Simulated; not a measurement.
**GeH2Br+ (triplet): one geometry, many settings**

What do other methods and options give for GeH2Br+ (triplet) at this geometry, and how long do they take?

Computed with an electronic-structure code, Gaussian basis. Level: the settings change from run to run.

26 further runs of the same task are left out: 13 that didn't finish, 13 set aside as unsound or not needed.

## Step 1: What is computed

The geometry is a PBE0/def2-TZVP stationary point (not a proven minimum) of the parent state, kept for this charge and spin. No spin-orbit coupling is included. The filled d shell of Ge, Br may be among the frozen orbitals whatever the setting's name suggests; the logs give the count.

4 atoms, charge 1, spin multiplicity 3.

Atoms are counted from 1 here; the program's logs count them from 0.

Bond lengths: Ge1–Br2 2.790 Å, Ge1–H3 1.574 Å, Ge1–H4 1.646 Å. Angles: Br2–Ge1–H3 155.4°, Br2–Ge1–H4 44.3°, H3–Ge1–H4 111.1°.

## Step 2: CCSD(T) on UHF/cc-pVDZ

in.yaml

```yaml
crystal:
  periodic: [false, false, false]
  atoms:
    - {symbol: Ge, position_ang: [-0.000002, 0.461112, 0.627548]}
    - {symbol: Br, position_ang: [-0.000001, 0.417603, -2.162594]}
    - {symbol: H, position_ang: [0.000013, -0.172647, 2.068221]}
    - {symbol: H, position_ang: [-0.000010, -0.706068, -0.533175]}
basis:
  gaussian: {orbitals: cc-pVDZ}
total_charge: 1
magnetization: {spin_polarized: true, initial_magnetization: 2}
correlation: {method: ccsd_t, electrons: outside_noble_gas}
scf: {lower_state_search: off}
output: {forces: true}
```

The run is started by

```bash
dft run in.yaml --threads 1 --pin off --events-out ev --progress --plain --max-ram 2393MiB
```

Log (excerpt; [...] marks lines left out):

```text
Functional definition: HF
  name "HF"
  cite "Fock, Z. Phys. 61, 126 (1930) doi:10.1007/BF01340294"
  parent pbe
[...]
731 factors; integrals over basis functions are off by at most 1.1e-3 eV
[...]
mean field -126491.91136239 eV, -4648.4920032707 hartree, gradient 4.0e-6 eV, S^2 2.029158; 0 other end points of the search recorded, 0 dependent functions left out
28 core orbitals not correlated: weight in the atoms' cores, before any rotation towards them, 1.000 or more for the frozen orbitals, at most 0.000 for the correlated occupied ones
reference -126491.91136239 eV, -4648.4920032707 hartree; 7, 5 occupied and 29, 31 virtual orbitals, 731 factors
second order -4.69619420 eV of doubles, -0.00000000 eV of singles
cycle   1  -5.31625497 eV  change   -6.2e-1 eV  update   8.0e-2
[...]
cycle  19  -5.64536853 eV  change    2.8e-7 eV  update   4.4e-7
perturbative correction -0.16062310 eV, -0.0059027899 hartree
[...]
Total energy: -126497.71735401 eV, -4648.7053695275 hartree
Atom 0 at    -0.000002     0.461112     0.627548 Å, force    -0.000014    -0.034229    -0.524164 eV/Å
Atom 1 at    -0.000001     0.417603    -2.162594 Å, force     0.000009     0.187592     0.081047 eV/Å
Atom 2 at     0.000013    -0.172647     2.068221 Å, force     0.000013    -0.019038     0.235849 eV/Å
Atom 3 at    -0.000010    -0.706068    -0.533175 Å, force    -0.000008    -0.134325     0.207268 eV/Å
Dipole moment:     0.000001    -0.055237     0.974359 e Å
Checks for a lower state left out: starts, cluster_reference, orbital_swaps, neighbouring_geometries, increment
```

Run time: 7 s. Hardware: 1 thread of Arm Neoverse V2, shared host.

From the report: ⟨S²⟩ of the determinant 2.029 (pure triplet: 2.00); correlation -5.8060 eV; T1 0.033; largest double amplitude 0.06.

## Step 3: CCSD(T) on ROHF/STO-3G

Edit in.yaml of step 2 so:

```diff
@@ -8,7 +8,6 @@
 basis:
-  gaussian: {orbitals: cc-pVDZ}
+  gaussian: {orbitals: STO-3G, fitting: {mean_field: def2-universal-jkfit}}
 total_charge: 1
-magnetization: {spin_polarized: true, initial_magnetization: 2}
+magnetization: {spin_polarized: false, initial_magnetization: 2}
 correlation: {method: ccsd_t, electrons: outside_noble_gas}
 scf: {lower_state_search: off}
-output: {forces: true}
```

Launched as before.

Log (excerpt; [...] marks lines left out):

```text
Functional definition: HF
  name "HF"
  cite "Fock, Z. Phys. 61, 126 (1930) doi:10.1007/BF01340294"
  parent pbe
[...]
568 factors; integrals over basis functions are off by at most 1.8e-2 eV
[...]
mean field -125096.81719400 eV, -4597.2232382113 hartree, gradient 1.4e-6 eV, S^2 2.000000; 0 other end points of the search recorded, 0 dependent functions left out
28 core orbitals not correlated, not the lowest: weight in the atoms' cores, before any rotation towards them, 0.957 or more for the frozen orbitals, at most 0.076 for the correlated occupied ones
reference -125096.81719400 eV, -4597.2232382113 hartree; 7, 5 occupied and 3, 5 virtual orbitals, 568 factors
second order -0.87555417 eV of doubles, -0.01717653 eV of singles
cycle   1  -1.19128292 eV  change   -3.0e-1 eV  update   6.7e-2
[...]
cycle  14  -1.46537633 eV  change    1.1e-5 eV  update   8.7e-6
perturbative correction -0.03991186 eV, -0.0014667338 hartree
Total energy: -125098.32248219 eV, -4597.2785565319 hartree
Checks for a lower state left out: stability, starts, cluster_reference, orbital_swaps, neighbouring_geometries, increment
```

Run time: 0.36 s. Hardware: 1 thread of Arm Neoverse V2, shared host.

From the report: correlation -1.5053 eV; T1 0.030; largest double amplitude 0.10.

## Step 4: CCSD(T) on UHF/cc-pVDZ

Edit in.yaml of step 3 so:

```diff
@@ -8,6 +8,6 @@
 basis:
-  gaussian: {orbitals: STO-3G, fitting: {mean_field: def2-universal-jkfit}}
+  gaussian: {orbitals: cc-pVDZ}
 total_charge: 1
-magnetization: {spin_polarized: false, initial_magnetization: 2}
+magnetization: {spin_polarized: true, initial_magnetization: 2}
 correlation: {method: ccsd_t, electrons: outside_noble_gas}
-scf: {lower_state_search: off}
+accuracy: high
```

The command is unchanged.

Log (excerpt; [...] marks lines left out):

```text
Functional definition: HF
  name "HF"
  cite "Fock, Z. Phys. 61, 126 (1930) doi:10.1007/BF01340294"
  parent pbe
[...]
1293 factors; integrals over basis functions are off by at most 4.6e-9 eV
[...]
mean field -126491.91146784 eV, -4648.4920071460 hartree, gradient 2.6e-8 eV, S^2 2.029158; 11 other end points of the search recorded, 0 dependent functions left out
determinant -126491.91146784 eV, -4648.4920071460 hartree, with singles and doubles -126497.55390383 eV, -4648.6993628440 hartree
determinant -126490.69145303 eV, -4648.4471724289 hartree, with singles and doubles -126496.18870173 eV, -4648.6491925924 hartree
determinant -126490.41709403 eV, -4648.4370899216 hartree, with singles and doubles -126495.86586683 eV, -4648.6373286286 hartree
determinant -126489.81774646 eV, -4648.4150643044 hartree, with singles and doubles -126495.73620772 eV, -4648.6325637443 hartree
determinant -126489.58010913 eV, -4648.4063312938 hartree, with singles and doubles -126495.43086977 eV, -4648.6213427816 hartree
determinant -126489.20951393 eV, -4648.3927121712 hartree, with singles and doubles -126494.44296690 eV, -4648.5850380207 hartree
28 core orbitals not correlated: weight in the atoms' cores, before any rotation towards them, 1.000 or more for the frozen orbitals, at most 0.000 for the correlated occupied ones
reference -126491.91146784 eV, -4648.4920071460 hartree; 7, 5 occupied and 29, 31 virtual orbitals, 1293 factors
second order -4.69621284 eV of doubles, -0.00000000 eV of singles
cycle   1  -5.64291716 eV  change   -4.8e-4 eV  update   2.8e-3
[...]
cycle  24  -5.64537294 eV  change   3.4e-10 eV  update   1.1e-9
perturbative correction -0.16062273 eV, -0.0059027763 hartree
Total energy: -126497.71746350 eV, -4648.7053735513 hartree
```

It took 23 s on 1 thread of Arm Neoverse V2, shared host.

From the report: ⟨S²⟩ of the determinant 2.029 (pure triplet: 2.00); correlation -5.8060 eV; T1 0.033; largest double amplitude 0.06.

## Step 5: BCCD(T) on ROHF/cc-pVDZ

Edit in.yaml of step 4 so:

```diff
@@ -10,4 +10,5 @@
 total_charge: 1
-magnetization: {spin_polarized: true, initial_magnetization: 2}
-correlation: {method: ccsd_t, electrons: outside_noble_gas}
-accuracy: high
+magnetization: {spin_polarized: false, initial_magnetization: 2}
+hamiltonian: {pseudopotentials: {relativity: none}}
+correlation: {method: bccd_t, electrons: outside_noble_gas}
+output: {forces: true}
```

Same command.

Log (excerpt; [...] marks lines left out):

```text
Functional definition: HF
  name "HF"
  cite "Fock, Z. Phys. 61, 126 (1930) doi:10.1007/BF01340294"
  parent pbe
[...]
731 factors; integrals over basis functions are off by at most 1.1e-3 eV
[...]
mean field -126491.68985571 eV, -4648.4838630504 hartree, gradient 6.0e-6 eV, S^2 2.000000; 12 other end points of the search recorded, 0 dependent functions left out
[...]
determinant -126491.68985571 eV, -4648.4838630504 hartree, with singles and doubles -126497.54115240 eV, -4648.6988942377 hartree
determinant -126490.51908201 eV, -4648.4408379105 hartree, with singles and doubles -126496.17762907 eV, -4648.6487856796 hartree
determinant -126490.23574150 eV, -4648.4304253390 hartree, with singles and doubles -126495.85069527 eV, -4648.6367710841 hartree
determinant -126489.54631783 eV, -4648.4050894864 hartree, with singles and doubles -126495.62163045 eV, -4648.6283531071 hartree
[...]
28 core orbitals not correlated: weight in the atoms' cores, before any rotation towards them, 1.000 or more for the frozen orbitals, at most 0.000 for the correlated occupied ones
reference -126491.68985571 eV, -4648.4838630504 hartree; 7, 5 occupied and 29, 31 virtual orbitals, 731 factors
second order -4.79215701 eV of doubles, -0.11987049 eV of singles
cycle   1  -5.85093873 eV  change    3.6e-4 eV  update   1.7e-2
[...]
cycle  18  -5.84462235 eV  change    3.7e-7 eV  update   3.1e-7
perturbative correction -0.17913034 eV, -0.0065829187 hartree
[...]
Total energy: -126497.71360840 eV, -4648.7052318788 hartree
Atom 0 at    -0.000002     0.461112     0.627548 Å, force    -0.000014    -0.028779    -0.527425 eV/Å
Atom 1 at    -0.000001     0.417603    -2.162594 Å, force     0.000009     0.190403     0.075251 eV/Å
Atom 2 at     0.000013    -0.172647     2.068221 Å, force     0.000013    -0.022385     0.242136 eV/Å
Atom 3 at    -0.000010    -0.706068    -0.533175 Å, force    -0.000008    -0.139239     0.210038 eV/Å
Dipole moment:     0.000001    -0.055608     0.974098 e Å
```

It took 20 s on 1 thread of Arm Neoverse V2, shared host.

From the report: correlation -6.0238 eV; largest double amplitude 0.06.

## Step 6: HF/cc-pVDZ

Edit in.yaml of step 5 so:

```diff
@@ -11,4 +11,3 @@
 magnetization: {spin_polarized: false, initial_magnetization: 2}
-hamiltonian: {pseudopotentials: {relativity: none}}
-correlation: {method: bccd_t, electrons: outside_noble_gas}
-output: {forces: true}
+hamiltonian: {xc: hf}
+output: {orbitals: {seedname: orbitals}}
```

The command is unchanged.

Log:

```text
Functional definition: HF
  name "HF"
  cite "Fock, Z. Phys. 61, 126 (1930) doi:10.1007/BF01340294"
  parent pbe
  exchange = exact_x
  correlation = 0
731 factors; integrals over basis functions are off by at most 1.1e-3 eV
mean field evaluation 1: about -126488.5636 eV, gradient 2.0e1 eV
mean field evaluation 2: about -126488.5662 eV, gradient 2.0e1 eV
mean field evaluation 4: about -126491.3226 eV, gradient 2.8e0 eV
mean field evaluation 8: about -126491.6884 eV, gradient 2.1e-1 eV
mean field evaluation 16: about -126491.2537 eV, gradient 1.8e0 eV
mean field evaluation 32: about -126490.2483 eV, gradient 7.4e0 eV
mean field evaluation 64: about -126490.9325 eV, gradient 3.4e0 eV
mean field evaluation 96: about -126489.0972 eV, gradient 7.7e0 eV
mean field evaluation 128: about -126488.6714 eV, gradient 8.4e0 eV
mean field -126491.68985571 eV, -4648.4838630504 hartree, gradient 2.4e-5 eV, S^2 2.000000; 0 other end points of the search recorded, 0 dependent functions left out
reference -126491.68985571 eV, -4648.4838630504 hartree; 35, 33 occupied and 29, 31 virtual orbitals, 731 factors
Total energy: -126491.68985571 eV, -4648.4838630504 hartree
```

Wall time 3.3 s (1 thread of Arm Neoverse V2, shared host).

## Step 7: MRCISD+Q(relaxed)(12,7)/STO-3G

Edit in.yaml of step 6 so:

```diff
@@ -8,6 +8,5 @@
 basis:
-  gaussian: {orbitals: cc-pVDZ}
+  gaussian: {orbitals: STO-3G}
 total_charge: 1
 magnetization: {spin_polarized: false, initial_magnetization: 2}
-hamiltonian: {xc: hf}
-output: {orbitals: {seedname: orbitals}}
+correlation: {method: fic_mrcisd_q_relaxed, electrons: outside_noble_gas, active_space: {window: {electrons: 12, orbitals: 7}, states: [{multiplicity: 3, weights: [1, 1, 1, 1]}]}}
```

Launched as before.

Log:

```text
Functional definition: HF
  name "HF"
  cite "Fock, Z. Phys. 61, 126 (1930) doi:10.1007/BF01340294"
  parent pbe
  exchange = exact_x
  correlation = 0
454 factors; integrals over basis functions are off by at most 3.8e-8 eV
mean field evaluation 1: about -125092.7625 eV, gradient 1.3e1 eV
mean field evaluation 2: about -125092.7847 eV, gradient 1.3e1 eV
mean field evaluation 4: about -125096.3185 eV, gradient 3.1e0 eV
mean field evaluation 8: about -125096.8048 eV, gradient 1.2e-1 eV
mean field evaluation 16: about -125096.2045 eV, gradient 1.7e0 eV
mean field evaluation 32: about -125095.2292 eV, gradient 6.1e-1 eV
mean field -125096.80395792 eV, -4597.2227517945 hartree, gradient 8.4e-6 eV, S^2 2.000000; 7 other end points of the search recorded, 0 dependent functions left out
reference -125096.80395792 eV, -4597.2227517945 hartree; 35, 33 occupied and 3, 5 virtual orbitals, 454 factors
state -125096.83997529 eV, -4597.2240754083 hartree
state -125095.58754470 eV, -4597.1780494332 hartree
state -125095.14714095 eV, -4597.1618648937 hartree
state -125094.05931295 eV, -4597.1218879519 hartree
contracted CI cycle   1: correlation -0.00000000 eV, -0.0000000000 hartree, residual 6.23e0 eV
contracted CI cycle   2: correlation -1.30509675 eV, -0.0479614208 hartree, residual 1.58e0 eV
contracted CI cycle   3: correlation -1.40094135 eV, -0.0514836450 hartree, residual 4.26e-1 eV
contracted CI cycle   4: correlation -1.40868820 eV, -0.0517683363 hartree, residual 1.73e-1 eV
contracted CI cycle   5: correlation -1.41026245 eV, -0.0518261893 hartree, residual 6.46e-2 eV
contracted CI cycle   6: correlation -1.41044375 eV, -0.0518328517 hartree, residual 2.59e-2 eV
contracted CI cycle   7: correlation -1.41047277 eV, -0.0518339181 hartree, residual 9.38e-3 eV
contracted CI cycle   8: correlation -1.41047678 eV, -0.0518340657 hartree, residual 3.54e-3 eV
contracted CI cycle   9: correlation -1.41047730 eV, -0.0518340849 hartree, residual 1.14e-3 eV
state -125096.83997529 eV, -4597.2240754083 hartree; corrected -125098.34437196 eV, -4597.2793609662 hartree
contracted CI cycle   1: correlation 0.00000000 eV, 0.0000000000 hartree, residual 6.22e0 eV
contracted CI cycle   2: correlation -1.26441053 eV, -0.0464662298 hartree, residual 1.50e0 eV
contracted CI cycle   3: correlation -1.34832463 eV, -0.0495500161 hartree, residual 3.50e-1 eV
contracted CI cycle   4: correlation -1.35344511 eV, -0.0497381903 hartree, residual 1.34e-1 eV
contracted CI cycle   5: correlation -1.35438597 eV, -0.0497727664 hartree, residual 4.88e-2 eV
contracted CI cycle   6: correlation -1.35450699 eV, -0.0497772137 hartree, residual 2.00e-2 eV
contracted CI cycle   7: correlation -1.35453085 eV, -0.0497780906 hartree, residual 1.00e-2 eV
contracted CI cycle   8: correlation -1.35453778 eV, -0.0497783452 hartree, residual 5.48e-3 eV
contracted CI cycle   9: correlation -1.35453948 eV, -0.0497784078 hartree, residual 2.41e-3 eV
contracted CI cycle  10: correlation -1.35453979 eV, -0.0497784190 hartree, residual 9.81e-4 eV
state -125095.58754470 eV, -4597.1780494332 hartree; corrected -125097.01275935 eV, -4597.2304251052 hartree
contracted CI cycle   1: correlation -0.00000000 eV, -0.0000000000 hartree, residual 6.17e0 eV
contracted CI cycle   2: correlation -1.26404554 eV, -0.0464528168 hartree, residual 1.46e0 eV
contracted CI cycle   3: correlation -1.34470616 eV, -0.0494170400 hartree, residual 3.51e-1 eV
contracted CI cycle   4: correlation -1.34937191 eV, -0.0495885031 hartree, residual 1.73e-1 eV
contracted CI cycle   5: correlation -1.35422635 eV, -0.0497669005 hartree, residual 3.59e-1 eV
contracted CI cycle   6: correlation -1.34918583 eV, -0.0495816647 hartree, residual 1.61e-1 eV
contracted CI cycle   7: correlation -1.35040385 eV, -0.0496264262 hartree, residual 6.14e-2 eV
contracted CI cycle   8: correlation -1.35057006 eV, -0.0496325342 hartree, residual 2.17e-2 eV
contracted CI cycle   9: correlation -1.35059327 eV, -0.0496333872 hartree, residual 7.47e-3 eV
contracted CI cycle  10: correlation -1.35059627 eV, -0.0496334974 hartree, residual 3.20e-3 eV
contracted CI cycle  11: correlation -1.35059680 eV, -0.0496335171 hartree, residual 2.17e-3 eV
contracted CI cycle  12: correlation -1.35059712 eV, -0.0496335287 hartree, residual 1.54e-3 eV
contracted CI cycle  13: correlation -1.35059670 eV, -0.0496335134 hartree, residual 3.52e-3 eV
contracted CI cycle  14: correlation -1.35059703 eV, -0.0496335253 hartree, residual 8.21e-4 eV
state -125095.14714095 eV, -4597.1618648937 hartree; corrected -125096.57193448 eV, -4597.2142250901 hartree
contracted CI cycle   1: correlation 0.00000000 eV, 0.0000000000 hartree, residual 6.83e0 eV
contracted CI cycle   2: correlation -1.66064428 eV, -0.0610275517 hartree, residual 2.08e0 eV
contracted CI cycle   3: correlation -1.84010330 eV, -0.0676225488 hartree, residual 9.08e-1 eV
contracted CI cycle   4: correlation -1.87913970 eV, -0.0690571103 hartree, residual 4.41e-1 eV
contracted CI cycle   5: correlation -1.93210090 eV, -0.0710033985 hartree, residual 1.07e0 eV
contracted CI cycle   6: correlation -1.79610240 eV, -0.0660055456 hartree, residual 9.93e-1 eV
contracted CI cycle   7: correlation -1.84030493 eV, -0.0676299589 hartree, residual 4.85e-1 eV
contracted CI cycle   8: correlation -1.80696731 eV, -0.0664048237 hartree, residual 1.68e0 eV
contracted CI cycle   9: correlation -1.84769561 eV, -0.0679015612 hartree, residual 2.61e-1 eV
contracted CI cycle  10: correlation -1.85241918 eV, -0.0680751492 hartree, residual 1.74e-1 eV
contracted CI cycle  11: correlation -1.85470202 eV, -0.0681590421 hartree, residual 1.91e-1 eV
contracted CI cycle  12: correlation -1.85098946 eV, -0.0680226080 hartree, residual 4.02e-1 eV
contracted CI cycle  13: correlation -1.85731950 eV, -0.0682552328 hartree, residual 2.45e-1 eV
contracted CI cycle  14: correlation -1.84804961 eV, -0.0679145705 hartree, residual 3.16e-1 eV
contracted CI cycle  15: correlation -1.85157306 eV, -0.0680440551 hartree, residual 9.44e-2 eV
contracted CI cycle  16: correlation -1.84988410 eV, -0.0679819868 hartree, residual 2.32e-1 eV
contracted CI cycle  17: correlation -1.85139833 eV, -0.0680376335 hartree, residual 8.09e-2 eV
contracted CI cycle  18: correlation -1.85183179 eV, -0.0680535632 hartree, residual 5.63e-2 eV
contracted CI cycle  19: correlation -1.85208723 eV, -0.0680629502 hartree, residual 9.07e-2 eV
contracted CI cycle  20: correlation -1.85182573 eV, -0.0680533403 hartree, residual 6.20e-2 eV
contracted CI cycle  21: correlation -1.85223752 eV, -0.0680684734 hartree, residual 6.85e-2 eV
contracted CI cycle  22: correlation -1.85258922 eV, -0.0680813982 hartree, residual 8.32e-2 eV
contracted CI cycle  23: correlation -1.85216811 eV, -0.0680659225 hartree, residual 1.13e-1 eV
contracted CI cycle  24: correlation -1.85293276 eV, -0.0680940228 hartree, residual 6.92e-2 eV
contracted CI cycle  25: correlation -1.85322170 eV, -0.0681046414 hartree, residual 1.02e-1 eV
contracted CI cycle  26: correlation -1.85166744 eV, -0.0680475235 hartree, residual 1.50e-1 eV
contracted CI cycle  27: correlation -1.85253858 eV, -0.0680795372 hartree, residual 1.33e-1 eV
contracted CI cycle  28: correlation -1.85206047 eV, -0.0680619669 hartree, residual 7.42e-2 eV
contracted CI cycle  29: correlation -1.85229397 eV, -0.0680705480 hartree, residual 2.83e-2 eV
contracted CI cycle  30: correlation -1.85233963 eV, -0.0680722258 hartree, residual 2.61e-2 eV
contracted CI cycle  31: correlation -1.85238909 eV, -0.0680740434 hartree, residual 2.27e-2 eV
contracted CI cycle  32: correlation -1.85234595 eV, -0.0680724582 hartree, residual 3.39e-2 eV
contracted CI cycle  33: correlation -1.85238552 eV, -0.0680739124 hartree, residual 1.87e-2 eV
contracted CI cycle  34: correlation -1.85239954 eV, -0.0680744275 hartree, residual 9.23e-3 eV
contracted CI cycle  35: correlation -1.85240263 eV, -0.0680745409 hartree, residual 8.83e-3 eV
contracted CI cycle  36: correlation -1.85239036 eV, -0.0680740902 hartree, residual 1.87e-2 eV
contracted CI cycle  37: correlation -1.85240967 eV, -0.0680747996 hartree, residual 1.36e-2 eV
contracted CI cycle  38: correlation -1.85248119 eV, -0.0680774280 hartree, residual 8.84e-2 eV
contracted CI cycle  39: correlation -1.85237891 eV, -0.0680736695 hartree, residual 1.80e-2 eV
contracted CI cycle  40: correlation -1.85239092 eV, -0.0680741106 hartree, residual 1.09e-2 eV
contracted CI cycle  41: correlation -1.85238392 eV, -0.0680738536 hartree, residual 1.60e-2 eV
contracted CI cycle  42: correlation -1.85239193 eV, -0.0680741477 hartree, residual 4.50e-3 eV
contracted CI cycle  43: correlation -1.85239308 eV, -0.0680741900 hartree, residual 3.68e-3 eV
contracted CI cycle  44: correlation -1.85239528 eV, -0.0680742709 hartree, residual 1.01e-2 eV
contracted CI cycle  45: correlation -1.85239217 eV, -0.0680741568 hartree, residual 7.32e-3 eV
contracted CI cycle  46: correlation -1.85239389 eV, -0.0680742199 hartree, residual 2.68e-3 eV
contracted CI cycle  47: correlation -1.85239444 eV, -0.0680742402 hartree, residual 2.56e-3 eV
contracted CI cycle  48: correlation -1.85239618 eV, -0.0680743040 hartree, residual 7.16e-3 eV
contracted CI cycle  49: correlation -1.85239506 eV, -0.0680742629 hartree, residual 3.34e-3 eV
contracted CI cycle  50: correlation -1.85239537 eV, -0.0680742741 hartree, residual 3.47e-3 eV
contracted CI cycle  51: correlation -1.85244584 eV, -0.0680761289 hartree, residual 1.50e-1 eV
contracted CI cycle  52: correlation -1.85239317 eV, -0.0680741934 hartree, residual 4.60e-3 eV
contracted CI cycle  53: correlation -1.85239777 eV, -0.0680743623 hartree, residual 1.72e-2 eV
contracted CI cycle  54: correlation -1.85239390 eV, -0.0680742204 hartree, residual 3.11e-3 eV
contracted CI cycle  55: correlation -1.85239424 eV, -0.0680742327 hartree, residual 2.35e-3 eV
contracted CI cycle  56: correlation -1.85239443 eV, -0.0680742397 hartree, residual 1.96e-3 eV
contracted CI cycle  57: correlation -1.85239474 eV, -0.0680742511 hartree, residual 1.52e-3 eV
contracted CI cycle  58: correlation -1.85239465 eV, -0.0680742479 hartree, residual 1.34e-3 eV
contracted CI cycle  59: correlation -1.85239474 eV, -0.0680742510 hartree, residual 6.85e-4 eV
state -125094.05931295 eV, -4597.1218879519 hartree; corrected -125096.08634966 eV, -4597.1963801773 hartree
Total energy: -125097.00385386 eV, -4597.2300978347 hartree
```

It took 3.3 s on 1 thread of Arm Neoverse V2, shared host.

From the report: 49 determinants; active occupations (of the averaged states) 2.00, 2.00, 1.98, 1.74, 1.52, 1.50, 1.26.

(Part 1 of 2 ends here.)
